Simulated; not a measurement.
# InGaP2: a listed cell, distorted in several ways

A set of self-consistent runs on InGaP2 under distortions along a subgroup's directions, distortions that keep the symmetry, to map its energy surface near the listed cell.

Method: DFT PBE, scalar-relativistic, plane waves, PAW.

## Step 1: The structure to begin with

It takes space group R3m (No. 160, trigonal). Conventional cell: a = 4.055 Å, b = 4.055 Å, c = 19.903 Å, α = 90.00°, β = 90.00°, γ = 120.00°. In (site symmetry 3m) is surrounded by 4 P at 2.52 to 2.58 Å. Ga (site symmetry 3m) has 4 P at 2.38 to 2.45 Å as nearest neighbours. P (site symmetry 3m) has 1 Ga at 2.38 Å and 3 In at 2.52 Å as nearest neighbours. P (site symmetry 3m) has 3 Ga at 2.45 Å and 1 In at 2.58 Å as nearest neighbours.

Coordinates:

```cif
data_structure
_symmetry_space_group_name_H-M 'P 1'
_symmetry_Int_Tables_number 1
_cell_length_a 7.0353
_cell_length_b 7.0353
_cell_length_c 7.0353
_cell_angle_alpha 33.497
_cell_angle_beta 33.497
_cell_angle_gamma 33.497
_cell_volume 94.46
loop_
_atom_site_label
_atom_site_type_symbol
_atom_site_fract_x
_atom_site_fract_y
_atom_site_fract_z
_atom_site_occupancy
In1 In 0.50025 0.50025 0.50025 1
Ga1 Ga 0.00022 0.00022 0.00022 1
P1 P 0.11957 0.11957 0.11958 1
P2 P 0.62996 0.62996 0.62996 1
```

The structure comes from the Materials Project (structure only).

## Step 2: Strain and moves within a subgroup

Against the listed cell: strain xx, yy, zz, yz, xz, xy = -4.3, -2.2, -2.6, +1.2, +2.0, -1.8 %; atoms moved by 0.06 Å root mean square, at most 0.10 Å.

File input.yaml:

```yaml
crystal:
  lattice:
    - [2.0516164948, 1.1845235006, 6.5144570574]
    - [-1.8293407277, 1.259171329, 6.4333621868]
    - [0.1757847993, -2.2138148527, 6.4333516711]
  atoms:
    - { symbol: In, position: [0.4935894749, 0.503109052, 0.503109052] }
    - { symbol: Ga, position: [0.0149799737, -0.0003023808, -0.0003023808] }
    - { symbol: P, position: [0.1205859606, 0.1160525637, 0.1160525637] }
    - { symbol: P, position: [0.6208435908, 0.631139765, 0.631139765] }
basis:
  ecutwfc: 420
kpoints:
  mp_grid: { grid: [12, 12, 12] }
hamiltonian:
  xc: pbe
scf:
  occupations: { method: gaussian, width: 0.05 }
output:
  forces: true
  stress: true
  eigenvalues: true
```

What it wrote, shortened:

```text
Warning: 1 symmetry operations that the atoms keep within the bar at which the run's group was sought (crystal.symmetry.tolerance 1.0e-5, or twice it) were not taken beside the 1 unitary ones that the detection took (of a slab, those that keep its plane). If the more symmetric cell is [...]
Warning: RAYON_NUM_THREADS=1 ignored (pool sized by the plan → 1); use --threads N
[...]
Pseudopotentials: kind: paw
Pseudopotential: In, paw, valence charge 13, recommended cutoff 420 eV (normal), In.paw
Pseudopotential: Ga, paw, valence charge 13, recommended cutoff 420 eV (normal), Ga.paw
Pseudopotential: P, paw, valence charge 5, recommended cutoff 420 eV (normal), P.paw
Functional definition: PBE
[...]
Crystal: 4 atoms, lattice volume = 86.060 Å³
Basis set: ecut = 420 eV, 1697 PW (Γ), FFT grids on a1−a3, −a1+a2, a3, exchange–correlation on 54×54×96 points (8 copies of the dense FFT grid, shifted against one another)
Bands: 22, of which v1, the nominal top of the filled ones, is band 18 counted from 1 (17 counted from 0)
Symmetry: 1 space group operations
Space group: P1 (ITA 1), of the structure as read, at distance tolerance 4.4e-5 Å
k-points: 868 of 1728 (time reversal used)
[...]
SCF iter   1: F=—  HF=-10892.990325 eV  |F-HF|=—  |Δ(HF+E_count)|=         —  Δρ=1.46e-3  dr2=3.83e-3  ethr=1.77e-3  ⟨swp⟩=6.8  Hψ=100907  notcnv=0
[...]
SCF iter   7: F=-10892.987286 eV  HF=-10892.987286 eV  |F-HF|=1.41e-8  |Δ(HF+E_count)|=   6.56e-7  Δρ=4.69e-6  dr2=2.83e-8  ethr=2.78e-10  ⟨swp⟩=8.3  Hψ=100984  notcnv=0
[...]
SCF converged after 7 iterations
Free energy (F): -10892.987286 eV
[...]
E sigma→0 (E₀):  -10892.987286 eV
Fermi energy:    8.445103 eV
[...]
--- Forces (eV/Å), atoms counted from 1 ---
  atom   1  In    -0.50459015    -0.29138529     0.18216577
  atom   2  Ga    -0.83795855    -0.48381104    -1.91735860
  atom   3  P      0.46926752     0.27099133     1.16103065
  atom   4  P      0.87328307     0.50420617     0.57414485
[...]
--- Stress (GPa, compression-positive) ---
        9.639605       3.976620      -3.494611
        3.976620       5.047248      -2.017914
       -3.494612      -2.017914      12.386907
  P = ⅓ Tr σ = 9.0246 GPa (90.246 kbar)
--- Band table (eV; the first three rows and the last of 868) ---
  k-point 0: bands = ["-7.0197", "-6.8858", "-6.8550", "-6.8058", "-6.8017", "-6.7213", "-6.6352", "-6.6265", "-6.4557", "-6.4502", "-4.6644", "-2.4857", "0.9556", "6.5171", "6.7372", "7.4113", "7.8348", "7.9177", "9.0301", "9.7780", "11.2550", "11.6199"]
[...]
```

Run time: 83 s. Hardware: 1 thread of an x86-64 CPU, shared host; peak memory 1.2 GiB.

## Step 3: A distortion that keeps the symmetry

Against the listed cell: strain xx, yy, zz, yz, xz, xy = -5.0, -5.0, +1.0, +0.0, +0.0, +0.0 %; atoms moved by 0.06 Å root mean square, at most 0.09 Å.

File input.yaml:

```yaml
crystal:
  lattice:
    - [1.9267938518, 1.112434949, 6.703273594]
    - [-1.9267938518, 1.112434949, 6.703273594]
    - [0.0, -2.2248698981, 6.703273594]
  atoms:
    - { symbol: In, position: [0.5034607868, 0.5034607868, 0.5034607868] }
    - { symbol: Ga, position: [0.0025554626, 0.0025554626, 0.0025554626] }
    - { symbol: P, position: [0.1151933983, 0.1151933983, 0.1151933983] }
    - { symbol: P, position: [0.6287893523, 0.6287893523, 0.6287893523] }
basis:
  ecutwfc: 420
kpoints:
  mp_grid: { grid: [12, 12, 12] }
hamiltonian:
  xc: pbe
scf:
  occupations: { method: gaussian, width: 0.05 }
output:
  forces: true
  stress: true
  eigenvalues: true
```

What it wrote, shortened:

```text
Warning: RAYON_NUM_THREADS=1 ignored (pool sized by the plan → 1); use --threads N
[...]
[... 5 set-up lines as earlier in the session ...]
[...]
Crystal: 4 atoms, lattice volume = 86.208 Å³
Basis set: ecut = 420 eV, 1697 PW (Γ), FFT grids on a1−a3, a2−a3, a3, exchange–correlation on 54×54×96 points (8 copies of the dense FFT grid, shifted against one another)
Bands: 22, of which v1, the nominal top of the filled ones, is band 18 counted from 1 (17 counted from 0)
Symmetry: 6 space group operations
Space group: R3m (ITA 160), of the structure as read, at distance tolerance 4.4e-5 Å
k-points: 189 of 1728 (time reversal used)
[...]
SCF converged after 7 iterations
Free energy (F): -10893.152405 eV
[...]
E sigma→0 (E₀):  -10893.152405 eV
Fermi energy:    8.484258 eV
[...]
--- Forces (eV/Å), atoms counted from 1 ---
  atom   1  In     0.00000000     0.00000000    -0.26271127
  atom   2  Ga     0.00000000     0.00000000    -0.69294461
  atom   3  P      0.00000000    -0.00000000     0.90100654
  atom   4  P      0.00000000    -0.00000000     0.05461259
[...]
--- Stress (GPa, compression-positive) ---
        8.275859       0.000000       0.000000
        0.000000       8.275859       0.000000
        0.000000       0.000000       4.675902
  P = ⅓ Tr σ = 7.0759 GPa (70.759 kbar)
--- Band table (eV; the first three rows and the last of 189) ---
  k-point 0: bands = ["-7.0685", "-6.9772", "-6.9772", "-6.8983", "-6.8983", "-6.5819", "-6.5101", "-6.5101", "-6.3491", "-6.3491", "-4.6462", "-2.7117", "0.9246", "6.7507", "6.7507", "7.1682", "8.1022", "8.1022", "8.8641", "10.0035", "11.6882", "11.8109"]
[...]
```

Wall time 20 s (1 thread of an x86-64 CPU, shared host); peak memory 0.62 GiB.

## Step 4: All points side by side

```
step                                  case  energy (meV/atom)  pressure (GPa)  largest force (eV/Å)  gap on the mesh (eV)
   2    strain and moves within a subgroup               +0.0             9.0                  2.15                  1.05
   3  a distortion that keeps the symmetry              -41.3             7.1                  0.90                  0.76
```

Energies are counted from step 2, with the smearing taken to zero. 

What this shows: Among the distorted cells of the listed formula and level the largest force, 2.15 eV/Å, acts on Ga2 in step 2. Among the distorted cells the gap runs from 0.76 eV to 1.05 eV.
